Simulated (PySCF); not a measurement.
**At²⁺ (quartet) at other levels of theory**

Aim: see what other levels and later steps give for At²⁺ (quartet).

The runs use PySCF 2.14.0; each script names its method and basis.

2 further runs of the same task are left out: 1 for a known fault of the program, 1 that didn't finish.

## 1. The atom

At²⁺ (quartet): 1 atom, charge 2, spin multiplicity 4.

## 2. The run that the others are compared with

The input, input.py:

```python
from pyscf import gto, scf, mp

mol = gto.M(
    atom='At 0 0 0',
    basis='def2-svpd',
    ecp={'At': 'def2-svpd'},
    charge=2,
    spin=3,
    verbose=4,
)
mf = scf.UHF(mol)
mf.kernel()
mp.MP2(mf, frozen=4).kernel()
mf.dip_moment()
print('orbital energies (hartree):', [e[max(0, n-3):n+3].round(4) for e, n in zip(mf.mo_energy, mol.nelec)])
```

Started as:

```bash
OMP_NUM_THREADS=1 python input.py
```

Output:

```text
PySCF version 2.14.0

[INPUT] verbose = 4
[INPUT] num. atoms = 1
[INPUT] num. electrons = 23
[INPUT] charge = 2
[INPUT] spin (= nelec alpha-beta = 2S) = 3
[INPUT] symmetry False subgroup None
[INPUT] Mole.unit = angstrom
[INPUT] Symbol           X                Y                Z      unit          X                Y                Z       unit  Magmom
[INPUT]  1 At     0.000000000000   0.000000000000   0.000000000000 AA    0.000000000000   0.000000000000   0.000000000000 Bohr   0.0

nuclear repulsion = 0
number of shells = 13
number of NR pGTOs = 70
number of NR cGTOs = 35
basis = def2-svpd
ecp = {'At': 'def2-svpd'}

******** <class 'pyscf.scf.uhf.UHF'> ********
method = UHF
initial guess = minao
damping factor = 0
level_shift factor = 0
DIIS = <class 'pyscf.scf.diis.CDIIS'>
diis_start_cycle = 1
diis_space = 8
diis_damp = 0
SCF conv_tol = 1e-09
SCF conv_tol_grad = None
SCF max_cycles = 50
direct_scf = True
direct_scf_tol = 1e-13
number electrons alpha = 13  beta = 10
Set gradient conv threshold to 3.16228e-05
init E= -228.238008718643
[... the frontier-level lines of each cycle are left out ...]

cycle= 1 E= -260.219230561536  delta_E=  -32  |g|= 0.887  |ddm|= 8.42
cycle= 2 E= -260.410117067262  delta_E= -0.191  |g|= 0.143  |ddm|= 1.73
cycle= 3 E= -260.412956502757  delta_E= -0.00284  |g|= 0.00793  |ddm|= 0.172
cycle= 4 E= -260.412989646787  delta_E= -3.31e-05  |g|= 0.0014  |ddm|= 0.025
cycle= 5 E= -260.412991474168  delta_E= -1.83e-06  |g|= 0.00015  |ddm|= 0.00871
cycle= 6 E= -260.412991494219  delta_E= -2.01e-08  |g|= 1.7e-05  |ddm|= 0.000768
cycle= 7 E= -260.412991494469  delta_E= -2.5e-10  |g|= 6.37e-07  |ddm|= 7.26e-05
Extra cycle  E= -260.412991494469  delta_E= -3.41e-13  |g|= 1.44e-07  |ddm|= 1.24e-06
converged SCF energy = -260.412991494469  <S^2> = 3.7529807  2S+1 = 4.0014901

******** <class 'pyscf.mp.ump2.UMP2'> ********
nocc = (np.int64(9), np.int64(6)), nmo = (31, 31)
frozen orbitals 4
E(UMP2) = -260.466056233436  E_corr = -0.0530647389666093
E(SCS-UMP2) = -260.462174748048  E_corr = -0.0491832535782871
E_corr(same-spin) = -0.01672434597882
E_corr(oppo-spin) = -0.0363403929877893

WARN: System has nonzero charge 2; the dipole moment is origin-dependent.
Location of origin: [0. 0. 0.]

Dipole moment(X, Y, Z, Debye): -0.00000, -0.00000,  0.00000
orbital energies (hartree): [array([-1.0512, -1.0512, -1.0512, -0.3179, -0.2694, -0.2694]), array([-2.5028, -2.5028, -1.4216, -0.5907, -0.5907, -0.5907])]
```

Run time: 1.2 s. Hardware: 1 thread of Intel Xeon Platinum 8488C, shared host; peak memory 0.12 GiB.

Base result: E(SCF) = -260.412991 Eh, 7 cycles, E(MP2) − E(SCF) = -0.05306 Eh, ⟨S²⟩ = 3.753.

The quartet is typed in the script; nothing here shows that it is the ground state.

## 3. Population analysis

Run 1 changes step after the SCF: mp2 → analyze.

Edit input.py of step 2 so:

```diff
@@ -1,2 +1,2 @@
-from pyscf import gto, scf, mp
+from pyscf import gto, scf
 
@@ -12,3 +12,3 @@
 mf.kernel()
-mp.MP2(mf, frozen=4).kernel()
+mf.mulliken_pop()
 mf.dip_moment()
```

Started as:

```bash
OMP_NUM_THREADS=1 python input.py
```

Output:

```text
[... 35 set-up lines left out, the same as in an earlier log ...]
init E= -228.238008718643
[... the frontier-level lines of each cycle are left out ...]

cycle= 1 E= -260.219230561536  delta_E=  -32  |g|= 0.887  |ddm|= 8.42
cycle= 2 E= -260.410117067262  delta_E= -0.191  |g|= 0.143  |ddm|= 1.73
cycle= 3 E= -260.412956502757  delta_E= -0.00284  |g|= 0.00793  |ddm|= 0.172
cycle= 4 E= -260.412989646787  delta_E= -3.31e-05  |g|= 0.0014  |ddm|= 0.025
cycle= 5 E= -260.412991474168  delta_E= -1.83e-06  |g|= 0.00015  |ddm|= 0.00871
cycle= 6 E= -260.412991494219  delta_E= -2.01e-08  |g|= 1.7e-05  |ddm|= 0.000768
cycle= 7 E= -260.412991494469  delta_E= -2.5e-10  |g|= 6.37e-07  |ddm|= 7.26e-05
Extra cycle  E= -260.412991494469  delta_E= -3.41e-13  |g|= 1.44e-07  |ddm|= 1.24e-06
converged SCF energy = -260.412991494469  <S^2> = 3.7529807  2S+1 = 4.0014901
 ** Mulliken pop       alpha | beta **
pop of  0 At 5s        1.42386 | 1.42450
pop of  0 At 6s       -0.38066 | -0.37965
pop of  0 At 7s        0.71917 | 0.77886
pop of  0 At 8s        0.25430 | 0.17714
pop of  0 At 9s       -0.01668 | -0.00085
pop of  0 At 5px       0.51338 | 0.55832
pop of  0 At 5py       0.51338 | 0.55832
pop of  0 At 5pz       0.51338 | 0.55832
pop of  0 At 6px       0.50146 | 0.44127
pop of  0 At 6py       0.50146 | 0.44127
pop of  0 At 6pz       0.50146 | 0.44127
pop of  0 At 7px       0.68283 | 0.00042
pop of  0 At 7py       0.68283 | 0.00042
pop of  0 At 7pz       0.68283 | 0.00042
pop of  0 At 8px       0.31346 | -0.00001
pop of  0 At 8py       0.31346 | -0.00001
pop of  0 At 8pz       0.31346 | -0.00001
pop of  0 At 9px      -0.01113 | 0.00001
pop of  0 At 9py      -0.01113 | 0.00001
pop of  0 At 9pz      -0.01113 | 0.00001
pop of  0 At 5dxy      0.98140 | 0.99215
pop of  0 At 5dyz      0.98140 | 0.99215
pop of  0 At 5dz^2     0.98140 | 0.99215
pop of  0 At 5dxz      0.98140 | 0.99215
pop of  0 At 5dx2-y2    0.98140 | 0.99215
pop of  0 At 6dxy      0.01887 | 0.00778
pop of  0 At 6dyz      0.01887 | 0.00778
pop of  0 At 6dz^2     0.01887 | 0.00778
pop of  0 At 6dxz      0.01887 | 0.00778
pop of  0 At 6dx2-y2    0.01887 | 0.00778
pop of  0 At 7dxy     -0.00028 | 0.00007
pop of  0 At 7dyz     -0.00028 | 0.00007
pop of  0 At 7dz^2    -0.00028 | 0.00007
pop of  0 At 7dxz     -0.00028 | 0.00007
pop of  0 At 7dx2-y2   -0.00028 | 0.00007
In total            13.00000 | 10.00000
 ** Mulliken atomic charges   ( Nelec_alpha | Nelec_beta ) **
charge of  0At =      2.00000  (    13.00000     10.00000 )

WARN: System has nonzero charge 2; the dipole moment is origin-dependent.
Location of origin: [0. 0. 0.]

Dipole moment(X, Y, Z, Debye): -0.00000, -0.00000,  0.00000
orbital energies (hartree): [array([-1.0512, -1.0512, -1.0512, -0.3179, -0.2694, -0.2694]), array([-2.5028, -2.5028, -1.4216, -0.5907, -0.5907, -0.5907])]
```

It took 0.86 s on 1 thread of Intel Xeon Platinum 8488C, shared host.

Outcome: E(SCF) = -260.412991 Eh (no change), 7 cycles, ⟨S²⟩ = 3.753.

## 4. Wb97m-v (UKS)

Run 2 changes functional: none (Hartree–Fock) → wb97m-v; SCF type: UHF → UKS; step after the SCF: mp2 → analyze.

Edit input.py of step 2 so:

```diff
@@ -1,2 +1,2 @@
-from pyscf import gto, scf, mp
+from pyscf import gto, dft
 
@@ -10,5 +10,5 @@
 )
-mf = scf.UHF(mol)
+mf = dft.UKS(mol, xc='wb97m-v')
 mf.kernel()
-mp.MP2(mf, frozen=4).kernel()
+mf.mulliken_pop()
 mf.dip_moment()
```

Started as:

```bash
OMP_NUM_THREADS=1 python input.py
```

Output:

```text
[... 19 set-up lines left out, the same as in an earlier log ...]
******** <class 'pyscf.dft.uks.UKS'> ********
method = UKS
[... 13 set-up lines left out, the same as in an earlier log ...]
XC library pyscf.dft.libxc version 7.0.0
    S. Lehtola, C. Steigemann, M. J.T. Oliveira, and M. A.L. Marques.,  SoftwareX 7, 1–5 (2018)
XC functionals = wb97m-v
    N. Mardirossian and M. Head-Gordon.,  J. Chem. Phys. 144, 214110 (2016)
radial grids:
    Treutler-Ahlrichs [JCP 102, 346 (1995); DOI:10.1063/1.469408] (M4) radial grids
[... 1 set-up line left out, the same as in an earlier log ...]
becke partition: Becke, JCP 88, 2547 (1988); DOI:10.1063/1.454033
pruning grids: <function nwchem_prune>
grids dens level: 3
symmetrized grids: False
atomic radii adjust function: <function treutler_atomic_radii_adjust>
** Following is NLC and NLC Grids **
NLC functional = wb97m-v
radial grids:
    Treutler-Ahlrichs [JCP 102, 346 (1995); DOI:10.1063/1.469408] (M4) radial grids
[... 1 set-up line left out, the same as in an earlier log ...]
becke partition: Becke, JCP 88, 2547 (1988); DOI:10.1063/1.454033
pruning grids: <function nwchem_prune>
grids dens level: 3
symmetrized grids: False
atomic radii adjust function: <function treutler_atomic_radii_adjust>
small_rho_cutoff = 0
[... 1 set-up line left out, the same as in an earlier log ...]
tot grids = 24008
tot grids = 24008
init E= -229.848265509322
[... the frontier-level lines of each cycle are left out ...]

cycle= 1 E= -261.127053549035  delta_E= -31.3  |g|= 0.962  |ddm|= 8.59
cycle= 2 E= -261.385937918809  delta_E= -0.259  |g|= 0.248  |ddm|= 2.27
cycle= 3 E= -261.39917381314  delta_E= -0.0132  |g|= 0.00424  |ddm|= 0.344
cycle= 4 E= -261.39918772294  delta_E= -1.39e-05  |g|= 0.000826  |ddm|= 0.0211
cycle= 5 E= -261.39918833129  delta_E= -6.08e-07  |g|= 9.52e-05  |ddm|= 0.00515
cycle= 6 E= -261.399188337779  delta_E= -6.49e-09  |g|= 7.73e-06  |ddm|= 0.000433
cycle= 7 E= -261.399188337835  delta_E= -5.67e-11  |g|= 6.04e-07  |ddm|= 4.45e-05
Extra cycle  E= -261.399188337836  delta_E= -4.55e-13  |g|= 1.96e-07  |ddm|= 1.6e-06
converged SCF energy = -261.399188337836  <S^2> = 3.7511586  2S+1 = 4.0005793
 ** Mulliken pop       alpha | beta **
pop of  0 At 5s        1.42909 | 1.42960
pop of  0 At 6s       -0.38064 | -0.38006
pop of  0 At 7s        0.75295 | 0.78546
pop of  0 At 8s        0.20599 | 0.16245
pop of  0 At 9s       -0.00739 | 0.00256
pop of  0 At 5px       0.51451 | 0.56063
pop of  0 At 5py       0.51451 | 0.56063
pop of  0 At 5pz       0.51451 | 0.56063
pop of  0 At 6px       0.50181 | 0.44329
pop of  0 At 6py       0.50181 | 0.44329
pop of  0 At 6pz       0.50181 | 0.44329
pop of  0 At 7px       0.69678 | -0.00454
pop of  0 At 7py       0.69678 | -0.00454
pop of  0 At 7pz       0.69678 | -0.00454
pop of  0 At 8px       0.29561 | 0.00067
pop of  0 At 8py       0.29561 | 0.00067
pop of  0 At 8pz       0.29561 | 0.00067
pop of  0 At 9px      -0.00872 | -0.00004
pop of  0 At 9py      -0.00872 | -0.00004
pop of  0 At 9pz      -0.00872 | -0.00004
pop of  0 At 5dxy      0.98143 | 0.98853
pop of  0 At 5dyz      0.98143 | 0.98853
pop of  0 At 5dz^2     0.98143 | 0.98853
pop of  0 At 5dxz      0.98143 | 0.98853
pop of  0 At 5dx2-y2    0.98143 | 0.98853
pop of  0 At 6dxy      0.01894 | 0.01153
pop of  0 At 6dyz      0.01894 | 0.01153
pop of  0 At 6dz^2     0.01894 | 0.01153
pop of  0 At 6dxz      0.01894 | 0.01153
pop of  0 At 6dx2-y2    0.01894 | 0.01153
pop of  0 At 7dxy     -0.00036 | -0.00006
pop of  0 At 7dyz     -0.00036 | -0.00006
pop of  0 At 7dz^2    -0.00036 | -0.00006
pop of  0 At 7dxz     -0.00036 | -0.00006
pop of  0 At 7dx2-y2   -0.00036 | -0.00006
In total            13.00000 | 10.00000
 ** Mulliken atomic charges   ( Nelec_alpha | Nelec_beta ) **
charge of  0At =      2.00000  (    13.00000     10.00000 )

WARN: System has nonzero charge 2; the dipole moment is origin-dependent.
Location of origin: [0. 0. 0.]

Dipole moment(X, Y, Z, Debye):  0.00000,  0.00000, -0.00000
orbital energies (hartree): [array([-1.0137, -1.0137, -1.0137, -0.3457, -0.297 , -0.297 ]), array([-2.3328, -2.3328, -1.4395, -0.6766, -0.6766, -0.6766])]
```

Run time: 24 s. Hardware: 1 thread of Intel Xeon Platinum 8488C, shared host.

This run: E(SCF) = -261.399188 Eh, 7 cycles, ⟨S²⟩ = 3.751.

## 5. Polarisability

Run 3 changes step after the SCF: mp2 → polarizability.

Edit input.py of step 2 so:

```diff
@@ -1,2 +1,3 @@
-from pyscf import gto, scf, mp
+from pyscf import gto, scf
+from pyscf.prop.polarizability import uhf as pol
 
@@ -12,3 +13,4 @@
 mf.kernel()
-mp.MP2(mf, frozen=4).kernel()
+print('polarizability (a.u.)')
+print(pol.Polarizability(mf).polarizability().round(4))
 mf.dip_moment()
```

Started as:

```bash
OMP_NUM_THREADS=1 python input.py
```

Output:

```text
[... 35 set-up lines left out, the same as in an earlier log ...]
init E= -228.238008718643
[... the frontier-level lines of each cycle are left out ...]

cycle= 1 E= -260.219230561536  delta_E=  -32  |g|= 0.887  |ddm|= 8.42
cycle= 2 E= -260.410117067262  delta_E= -0.191  |g|= 0.143  |ddm|= 1.73
cycle= 3 E= -260.412956502757  delta_E= -0.00284  |g|= 0.00793  |ddm|= 0.172
cycle= 4 E= -260.412989646787  delta_E= -3.31e-05  |g|= 0.0014  |ddm|= 0.025
cycle= 5 E= -260.412991474168  delta_E= -1.83e-06  |g|= 0.00015  |ddm|= 0.00871
cycle= 6 E= -260.412991494219  delta_E= -2.01e-08  |g|= 1.7e-05  |ddm|= 0.000768
cycle= 7 E= -260.412991494469  delta_E= -2.5e-10  |g|= 6.37e-07  |ddm|= 7.26e-05
Extra cycle  E= -260.412991494469  delta_E= -3.41e-13  |g|= 1.44e-07  |ddm|= 1.24e-06
converged SCF energy = -260.412991494469  <S^2> = 3.7529807  2S+1 = 4.0014901
polarizability (a.u.)
Isotropic polarizability 15.7044904268
Polarizability anisotropy 2.66920889995e-13
[[15.7045  0.     -0.    ]
 [ 0.     15.7045 -0.    ]
 [-0.     -0.     15.7045]]

WARN: System has nonzero charge 2; the dipole moment is origin-dependent.
Location of origin: [0. 0. 0.]

Dipole moment(X, Y, Z, Debye): -0.00000, -0.00000,  0.00000
orbital energies (hartree): [array([-1.0512, -1.0512, -1.0512, -0.3179, -0.2694, -0.2694]), array([-2.5028, -2.5028, -1.4216, -0.5907, -0.5907, -0.5907])]
```

Wall time 1 s (1 thread of Intel Xeon Platinum 8488C, shared host).

This run: E(SCF) = -260.412991 Eh (no change), 7 cycles, ⟨S²⟩ = 3.753, α(xx, yy, zz) = 15.7, 15.7, 15.7 bohr³.

## 6. Stability test

Run 4 changes step after the SCF: mp2 → stability.

Edit input.py of step 2 so:

```diff
@@ -1,2 +1,2 @@
-from pyscf import gto, scf, mp
+from pyscf import gto, scf
 
@@ -12,3 +12,3 @@
 mf.kernel()
-mp.MP2(mf, frozen=4).kernel()
+mf.stability(internal=True, external=True)
 mf.dip_moment()
```

Started as:

```bash
OMP_NUM_THREADS=1 python input.py
```

Output:

```text
[... 35 set-up lines left out, the same as in an earlier log ...]
init E= -228.238008718643
[... the frontier-level lines of each cycle are left out ...]

cycle= 1 E= -260.219230561536  delta_E=  -32  |g|= 0.887  |ddm|= 8.42
cycle= 2 E= -260.410117067262  delta_E= -0.191  |g|= 0.143  |ddm|= 1.73
cycle= 3 E= -260.412956502757  delta_E= -0.00284  |g|= 0.00793  |ddm|= 0.172
cycle= 4 E= -260.412989646787  delta_E= -3.31e-05  |g|= 0.0014  |ddm|= 0.025
cycle= 5 E= -260.412991474168  delta_E= -1.83e-06  |g|= 0.00015  |ddm|= 0.00871
cycle= 6 E= -260.412991494219  delta_E= -2.01e-08  |g|= 1.7e-05  |ddm|= 0.000768
cycle= 7 E= -260.412991494469  delta_E= -2.5e-10  |g|= 6.37e-07  |ddm|= 7.26e-05
Extra cycle  E= -260.412991494469  delta_E= -3.41e-13  |g|= 1.44e-07  |ddm|= 1.24e-06
converged SCF energy = -260.412991494469  <S^2> = 3.7529807  2S+1 = 4.0014901
uhf_internal: lowest eigs of H = [0.76295565 0.76295607 0.7629643 ]
<class 'pyscf.scf.uhf.UHF'> wavefunction is stable in the internal stability analysis
uhf_real2complex: lowest eigs of H = [0.50167094 0.50168276 0.50176463]
<class 'pyscf.scf.uhf.UHF'> wavefunction is stable in the real -> complex stability analysis
uhf_external: lowest eigs of H = [4.63719323e-07 6.45600666e-02 6.45636515e-02]
<class 'pyscf.scf.uhf.UHF'> wavefunction is stable in the UHF/UKS -> GHF/GKS stability analysis

WARN: System has nonzero charge 2; the dipole moment is origin-dependent.
Location of origin: [0. 0. 0.]

Dipole moment(X, Y, Z, Debye): -0.00000, -0.00000,  0.00000
orbital energies (hartree): [array([-1.0512, -1.0512, -1.0512, -0.3179, -0.2694, -0.2694]), array([-2.5028, -2.5028, -1.4216, -0.5907, -0.5907, -0.5907])]
```

It took 1.2 s on 1 thread of Intel Xeon Platinum 8488C, shared host.

Outcome: E(SCF) = -260.412991 Eh (no change), 7 cycles, ⟨S²⟩ = 3.753, internal stable; real -> complex stable; UHF/UKS -> GHF/GKS stable.

## 7. Comparison

| run | E(SCF) (hartree) | from base (eV) | cycles | gap, α spin (eV) | after the SCF |
| --- | --- | --- | --- | --- | --- |
| base | -260.412991 | 0 | 7 | 19.95 | MP2 correlation -1.444 eV, core frozen |
| population analysis | -260.412991 | 0.0000 | 7 | 19.95 | n/a |
| wb97m-v (UKS) | -261.399188 | not comparable | 7 | 18.18 | n/a |
| polarisability | -260.412991 | 0.0000 | 7 | 19.95 | n/a |
| stability test | -260.412991 | 0.0000 | 7 | 19.95 | stable |

Wall time on 1 thread of Intel Xeon Platinum 8488C, shared host, start-up included: base 1.2 s; population analysis 0.86 s; wb97m-v (UKS) 24 s; polarisability 1 s; stability test 1.2 s.

In words: Total energies of different functionals can't be compared with each other; differences within one functional can. The dearest run is “wb97m-v (UKS)”, at 24 s against 1.2 s.
